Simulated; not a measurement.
# CsCo2S2: a scan of the volume, part 3 of 3

This session on CsCo2S2 sets out to follow energy and moments against volume.

DFT PBE, scalar-relativistic, plane waves, PAW.

## Step 6: V/V0 = 0.96, start: ferromagnetic

File input.yaml:

```yaml
crystal:
  lattice:
    - [-1.8574270486, 1.8574270486, 7.2684028428]
    - [1.8574270486, -1.8574270486, 7.2684028428]
    - [1.8574270486, 1.8574270486, -7.2684028428]
  atoms:
    - { symbol: Cs, position: [0.0, 0.0, 0.0] }
    - { symbol: Co, position: [0.75, 0.25, 0.5], spin: 3.0 }
    - { symbol: Co, position: [0.25, 0.75, 0.5], spin: 3.0 }
    - { symbol: S, position: [0.34345614, 0.34345614, 0.0] }
    - { symbol: S, position: [0.65654386, 0.65654386, 0.0] }
basis:
  ecutwfc: 420
kpoints:
  mp_grid: { grid: [14, 14, 14] }
hamiltonian:
  xc: pbe
scf:
  occupations: { method: gaussian, width: 0.1 }
  lower_state_search: "off"
output:
  forces: true
  stress: true
  eigenvalues: true
  populations: true
magnetization:
  spin_polarized: true
```

Launch:

```console
dft run input.yaml --threads 1 --pin off --max-ram 2560MiB --backend cpu --events-out ev --progress --plain --runs-dir out
```

Standard output:

```text
Warning: RAYON_NUM_THREADS=1 ignored (pool sized by the plan → 1); use --threads N
basis.fft_grid_basis auto: the FFT boxes are laid along the combinations [[1, 0, 1], [0, 1, 1], [0, 0, 1]] of the cell's own vectors, 3.715, 3.715 and 7.729 Å long. The dense box has 25×25×54 points. Along the cell's own vectors, as sized, it would have 54×54×54, 4.67 times as many. Of the 16 symmetry operations that the crystal satisfies within crystal.symmetry.tolerance (time reversal apart; of a slab, those that keep its plane) the dense box along the cell's own vectors carries 16, and the one as laid loses 12 of those. basis.fft_grid_basis: typed keeps the cell's own vectors: state it where this run's energies or levels are differenced outside the engine with another run's, or held beside a run that keeps those vectors.
Engine: dft, aarch64-unknown-linux-gnu
Pseudopotentials: kind: paw
Pseudopotential: Cs, paw, valence charge 9, recommended cutoff 420 eV (normal), Cs.paw
Pseudopotential: Co, paw, valence charge 17, recommended cutoff 420 eV (normal), Co.paw
Pseudopotential: S, paw, valence charge 6, recommended cutoff 420 eV (normal), S.paw
Functional definition: PBE
  parameter kappa = 0.804
  parameter beta = 0.06672455060314922
  exchange = pbe_x(kappa = kappa, mu = beta*pi^2/3)
  correlation = pbe_c(beta = beta)
Crystal: 5 atoms, lattice volume = 100.305 Å³
Basis set: ecut = 420 eV, 1949 PW (Γ), FFT grids on a1+a3, a2+a3, a3, exchange–correlation on 50×50×108 points (8 copies of the dense FFT grid, shifted against one another)
Bands: 37, of which v1, the nominal top of the filled ones, is band 28 counted from 1 (27 counted from 0)
Symmetry: 16 space group operations
Space group: I4/mmm (ITA 139), of the structure as read, at distance tolerance 4.6e-5 Å
Magnetic group: BNS 139.531 (UNI 1191), of the structure as read, at distance tolerance 4.6e-5 Å
k-points: 244 of 2744
Non-local potential: Cs, projectors of the file, l = 0: 3, l = 1: 2, l = 2: 2, l = 3: 2
Non-local potential: Co, projectors of the file, l = 0: 3, l = 1: 2, l = 2: 3, l = 3: 1
Non-local potential: S, projectors of the file, l = 0: 2, l = 1: 2, l = 2: 2
PAW form: soft (Blöchl's): semilocal exchange-correlation on the pseudo side does not see the compensation charge
PAW one-centre angular grid: Cs, 194 points (default); XC on 64 Gauss nodes
PAW one-centre angular grid: Co, 590 points (default); XC on 64 Gauss nodes
PAW one-centre angular grid: S, 110 points (default); XC on 64 Gauss nodes
Initial density: superposition of atomic densities (chi_scale 0.1, normalization cell, long waves kept (reshape's long-wave potential 0.10 eV rms))
Starting moments: Σ|m| = 6 μB on 2 of 5 sites
Initial wavefunctions: pseudopotential atomic-orbital guess
Functional: x = pbe(κ = 0.804, μ = 0.2195149727645171), c = pbe(β = 0.06672455060314922)
SCF iter   1: F=—  HF=-17730.259621 eV  |F-HF|=—  |Δ(HF+E_count)|=         —  Δρ=6.86e-2 (↑3.84e-2 ↓6.86e-2)  dr2=2.52e0  dr2_m=2.40e0  M=4.288 μB ∫|m|=4.368 μB  β_m=0.30  ethr=3.10e-3  ⟨swp⟩=7.2  Hψ=78194  notcnv=0
preconditioner: auto → Kerker (q_TF=auto, 2.468 Å⁻¹)  [metal: Δε(μ)=0.008 eV  Ē_g=8.862 eV  σ=0.100 eV  W_gap=0.04  n_scr=24 (ndim 8)  ℏωp=22.6 eV  f_vac=0.000  D(μ)=4.38/eV (n_scr^D=42)]
spin=Collinear: Kerker preconditioning applied to the charge; magnetization (m = ρ↑ − ρ↓) channel mixes plain (no charge-response kernel on spin).
SCF iter   2: F=—  HF=-17730.033054 eV  |F-HF|=—  |Δ(HF+E_count)|=   2.27e-1  Δρ=4.67e-2 (↑4.67e-2 ↓3.02e-2)  dr2=2.11e0  dr2_m=1.22e0  M=4.818 μB ∫|m|=4.934 μB  β_m=0.30  ethr=3.10e-3  ⟨swp⟩=2.0  Hψ=28334  notcnv=0  defer=1393
SCF iter   3: F=—  HF=-17729.941637 eV  |F-HF|=—  |Δ(HF+E_count)|=   9.14e-2  Δρ=4.24e-2 (↑4.24e-2 ↓4.06e-2)  dr2=1.23e0  dr2_m=1.51e0  M=4.745 μB ∫|m|=4.874 μB  β_m=0.30  ethr=3.10e-3  ⟨swp⟩=2.0  Hψ=19279  notcnv=0  defer=1393
Mixer restart at iter 3: flushing history
spin-set hold released at iteration 3 (the charge has settled, or the pull on large starting moments outlasts its swing): the magnetisation degrees of freedom join the quasi-Newton model from the next iteration; the mixer history was flushed
SCF iter   4: F=—  HF=-17729.985540 eV  |F-HF|=—  |Δ(HF+E_count)|=   4.39e-2  Δρ=3.58e-2 (↑3.37e-2 ↓3.58e-2)  dr2=8.33e-1  dr2_m=1.06e0  M=4.581 μB ∫|m|=4.715 μB  β_m=0.45  ethr=2.24e-3  ⟨swp⟩=1.0  Hψ=16862  notcnv=0  defer=1389
SCF iter   5: F=—  HF=-17730.045027 eV  |F-HF|=—  |Δ(HF+E_count)|=   5.95e-2  Δρ=1.55e-2 (↑1.55e-2 ↓6.21e-3)  dr2=5.54e-1  dr2_m=2.19e-2  M=4.300 μB ∫|m|=4.440 μB  β_m=0.48  ethr=1.51e-3  ⟨swp⟩=2.9  Hψ=30145  notcnv=0  defer=1342
SCF iter   6: F=—  HF=-17729.984033 eV  |F-HF|=—  |Δ(HF+E_count)|=   6.10e-2  Δρ=7.90e-3 (↑4.00e-3 ↓7.90e-3)  dr2=6.66e-2  dr2_m=2.60e-2  M=3.865 μB ∫|m|=4.007 μB  β_m=0.68  ethr=1.01e-3  ⟨swp⟩=2.1  Hψ=21974  notcnv=0  defer=1345
SCF iter   7: F=—  HF=-17729.981629 eV  |F-HF|=—  |Δ(HF+E_count)|=   2.40e-3  Δρ=4.15e-3 (↑2.25e-3 ↓4.15e-3)  dr2=1.48e-2  dr2_m=7.28e-3  M=3.708 μB ∫|m|=3.833 μB  β_m=0.84  ethr=1.21e-4  ⟨swp⟩=1.8  Hψ=22718  notcnv=0  defer=1272
SCF iter   8: F=—  HF=-17729.989961 eV  |F-HF|=—  |Δ(HF+E_count)|=   8.33e-3  Δρ=2.02e-3 (↑2.02e-3 ↓1.30e-3)  dr2=1.59e-3  dr2_m=1.96e-3  M=3.508 μB ∫|m|=3.615 μB  β_m=0.92  ethr=2.69e-5  ⟨swp⟩=2.0  Hψ=26987  notcnv=0  defer=1260
SCF iter   9: F=—  HF=-17729.993545 eV  |F-HF|=—  |Δ(HF+E_count)|=   3.58e-3  Δρ=3.66e-3 (↑6.04e-4 ↓3.66e-3)  dr2=1.05e-2  dr2_m=3.82e-3  M=3.375 μB ∫|m|=3.477 μB  β_m=0.96  ethr=2.89e-6  ⟨swp⟩=2.0  Hψ=31518  notcnv=0  defer=1251  recentre
SCF iter  10: F=—  HF=-17729.994498 eV  |F-HF|=—  |Δ(HF+E_count)|=   9.54e-4  Δρ=3.08e-3 (↑4.22e-4 ↓3.08e-3)  dr2=8.96e-3  dr2_m=2.29e-3  M=3.288 μB ∫|m|=3.386 μB  β_m=0.87  ethr=2.89e-6  ⟨swp⟩=2.3  Hψ=28341  notcnv=0  defer=1251
SCF iter  11: F=—  HF=-17729.993494 eV  |F-HF|=—  |Δ(HF+E_count)|=   1.00e-3  Δρ=6.89e-4 (↑6.89e-4 ↓3.41e-4)  dr2=1.46e-4  dr2_m=2.32e-4  M=3.293 μB ∫|m|=3.390 μB  β_m=0.93  ethr=2.89e-6  ⟨swp⟩=2.5  Hψ=30399  notcnv=0  defer=1249
SCF iter  12: F=—  HF=-17729.993613 eV  |F-HF|=—  |Δ(HF+E_count)|=   1.19e-4  Δρ=2.02e-4 (↑9.97e-5 ↓2.02e-4)  dr2=3.80e-5  dr2_m=1.46e-5  M=3.212 μB ∫|m|=3.305 μB  β_m=0.97  ethr=2.65e-7  ⟨swp⟩=2.3  Hψ=30738  notcnv=0  defer=1249
SCF iter  13: F=—  HF=-17729.993654 eV  |F-HF|=—  |Δ(HF+E_count)|=   4.14e-5  Δρ=1.47e-4 (↑3.27e-5 ↓1.47e-4)  dr2=2.76e-5  dr2_m=5.60e-6  M=3.227 μB ∫|m|=3.321 μB  β_m=0.98  ethr=6.92e-8  ⟨swp⟩=2.0  Hψ=27120  notcnv=0  defer=1290
SCF iter  14: F=—  HF=-17729.993655 eV  |F-HF|=—  |Δ(HF+E_count)|=   9.71e-7  Δρ=1.05e-4 (↑2.55e-5 ↓1.05e-4)  dr2=1.47e-5  dr2_m=1.60e-6  M=3.226 μB ∫|m|=3.320 μB  β_m=0.77  ethr=5.03e-8  ⟨swp⟩=1.0  Hψ=16771  notcnv=0  defer=1290
SCF iter  15: F=—  HF=-17729.993654 eV  |F-HF|=—  |Δ(HF+E_count)|=   1.41e-6  Δρ=1.62e-5 (↑5.04e-6 ↓1.62e-5)  dr2=3.56e-7  dr2_m=7.52e-8  M=3.226 μB ∫|m|=3.320 μB  β_m=0.88  ethr=2.67e-8  ⟨swp⟩=1.9  Hψ=19371  notcnv=0  defer=1290
SCF iter  16: F=-17729.993654 eV  HF=-17729.993654 eV  |F-HF|=2.30e-9  |Δ(HF+E_count)|=   7.21e-8  Δρ=1.65e-6 (↑1.65e-6 ↓1.63e-6)  dr2=1.75e-8  dr2_m=4.49e-10  M=3.225 μB ∫|m|=3.319 μB  ethr=1.82e-10  ⟨swp⟩=9.8  Hψ=86326  notcnv=0
SCF 1 converged in 16 iterations: F = -17729.993654 eV  dr2 = 1.75e-8
SCF converged after 16 iterations
Magnetization: 3.2247 μB (29.1124 up, 25.8876 down)
Absolute magnetization: 3.3186 μB (∫|ρ↑−ρ↓|, with the PAW one-centre terms)
Spin contamination: 0.0357 ħ² per cell (⟨S²⟩ above its minimum at these occupations)
Per-site moments (μB) at R_I (Å): [(0.019430042020897858, 1.4336166039286449), (1.4156520570768374, 0.9492613196366061), (1.4156520570768372, 0.9492613196366061), (0.09204531588211728, 0.9492613196366061), (0.09204531588211738, 0.9492613196366064)]
Free energy (F): -17729.993654 eV
Harris-Foulkes:  -17729.993654 eV  (|F-HF|=2.30e-9)
Internal energy: -17729.970943 eV  (E = F + TS)
E sigma→0 (E₀):  -17729.982298 eV
Entropy (-TS):   -0.022711 eV (-4.542 meV/atom)
Fermi energy:    10.221922 eV
--- Per-component energies (eV) ---
  E_band       = -746.768635
  E_kinetic    = 1261.991050
  E_local      = -11515.439004  (includes V_loc(G=0)·N_el)
  E_nonlocal   = 1007.601432
  E_hartree    = 5113.738957
  E_xc         = -685.681212
  E_vxc        = -710.794365  (∫ρ·V_xc dr)
  E_paw        = -9303.702285  (= ΣΔE_a)
  E_vpaw       = -1017.599094  (= ΣTr[D̂ρ^β])
  E_aug_tail   = 0.000128  (compensation charges beyond the density's cutoff)
  E_ewald      = -3608.480009
  E_smearing   = -0.022711  (= −TS)
  E_closure    = -0.000000  (closes the sum)
  Σ components = -17729.993654   (vs F -17729.993654, Δ=0.00e0)
--- Forces (eV/Å), atoms counted from 1 ---
  atom   1  Cs     0.00000000     0.00000000     0.00000000
  atom   2  Co     0.00000000     0.00000000     0.00000000
  atom   3  Co     0.00000000     0.00000000     0.00000000
  atom   4  S      0.00000000     0.00000000    -1.10343340
  atom   5  S      0.00000000     0.00000000     1.10343340
  max |Σ_I F_I| component: 2.22e-16 eV/Å
--- Stress (GPa, compression-positive) ---
       -0.169960      -0.000000       0.000000
       -0.000000      -0.169960       0.000000
        0.000000       0.000000      -3.791803
  P = ⅓ Tr σ = -1.3772 GPa (-13.772 kbar)
--- Band table (eV; the first three rows and the last of 488) ---
  k-point 0 ↑: bands = ["-85.4614", "-85.4431", "-48.8493", "-48.8493", "-48.7611", "-48.7611", "-48.6509", "-48.6313", "-12.3490", "-4.2630", "-3.5751", "0.9711", "1.6085", "1.6085", "4.1712", "5.2989", "5.4959", "5.4959", "6.2494", "6.2494", "6.7217", "8.3508", "8.4727", "8.9524", "9.1213", "9.1213", "9.5490", "9.8581", "10.8550", "10.8550", "12.2621", "12.3444", "13.1384", "14.4409", "15.0249", "16.0431", "16.0431"]
  k-point 1 ↑: bands = ["-85.4609", "-85.4435", "-48.8498", "-48.8445", "-48.7661", "-48.7607", "-48.6504", "-48.6318", "-12.3281", "-4.2197", "-3.5497", "0.9659", "1.4866", "1.5163", "4.3014", "5.3202", "5.3823", "5.5190", "6.0954", "6.2491", "6.7739", "8.3648", "8.4485", "8.8808", "8.8963", "9.0203", "9.5990", "9.9776", "10.6661", "10.6897", "12.6666", "12.6752", "13.3029", "14.5800", "15.2590", "15.8177", "16.3636"]
  k-point 2 ↑: bands = ["-85.4597", "-85.4448", "-48.8514", "-48.8312", "-48.7799", "-48.7596", "-48.6490", "-48.6331", "-12.2694", "-4.0954", "-3.4802", "0.9608", "1.2092", "1.2714", "4.5414", "5.1675", "5.3840", "5.5833", "5.6933", "6.2368", "6.9097", "8.3484", "8.3975", "8.4680", "8.7519", "8.7867", "9.6790", "10.0507", "10.3461", "10.4340", "13.4348", "13.4975", "13.7833", "15.0974", "15.3185", "15.8837", "16.3456"]
  k-point 243 ↓: bands = ["-83.7756", "-83.7565", "-47.1466", "-47.1368", "-47.1368", "-47.1256", "-47.0419", "-47.0419", "-12.3361", "-4.2577", "-3.2652", "0.9228", "1.6286", "1.6286", "4.9510", "5.2631", "6.0027", "6.0027", "6.6218", "6.6218", "8.0002", "9.5036", "9.5558", "9.6144", "10.4698", "10.5146", "10.5146", "11.2262", "11.7046", "11.7046", "12.6286", "13.5274", "13.8771", "14.3178", "15.4215", "16.4549", "17.0418"]
--- Löwdin populations: 5 sites ---
  site symbol       q [e]    m [muB]
     0     Cs      8.2071     0.0095
     1     Co     16.4719     1.3935
     2     Co     16.4719     1.3935
     3      S      6.5601     0.2274
     4      S      6.5601     0.2274
  spilling = 0.013255 (of n_electrons = 55.000000)
```

Wall time 3.2 min (1 thread of Arm Neoverse V1, shared host); peak memory 1.2 GiB.

Read-out: -3545.9965 eV/atom at zero smearing, pressure -1.38 GPa, largest force 1.103 eV/Å and no gap on the mesh. Site moments in spheres: Co +1.42 (×2), S +0.09 (×2) μB; cell moment 3.22 μB.

## Step 7: What the volume changes

The cell is scaled evenly at fixed fractional positions; V0 is the volume of the base cell. Start: ferromagnetic. Site moments are spin moments in atom-centred spheres that scale with the neighbour distance.

```tsv
V/V0	energy above the lowest (meV/atom)	pressure (GPa)	cell moment (μB)	site moments (μB)
0.80	88.5	13.7	0.82	Co +0.35 (×2)
0.86	16.8	5.1	1.40	Co +0.60 (×2)
0.92	0.00	-0.4	2.01	Co +0.87 (×2), S +0.06 (×2)
0.96	5.11	-1.4	3.22	Co +1.42 (×2), S +0.09 (×2)
```

Stopped at the time limit and not shown: V/V0 = 1.04; V/V0 = 1.1; V/V0 = 1.18.

## Step 8: Summary of results

This closing draws on all 3 parts.

```
                           quantity        value
lowest point, start “ferromagnetic”  V/V0 = 0.92
```

For the start “ferromagnetic” the lowest point lies at V/V0 = 0.92. The pressure passes through zero near V/V0 = 0.916, about 19.14 Å³/atom. The largest site moment goes from 0.35 μB at the smallest volume to 1.42 μB at the largest, growing as the bands narrow. The listed cell is far from this method's equilibrium (-2.0 GPa, forces up to 0.76 eV/Å), so its values are not those of the relaxed crystal.
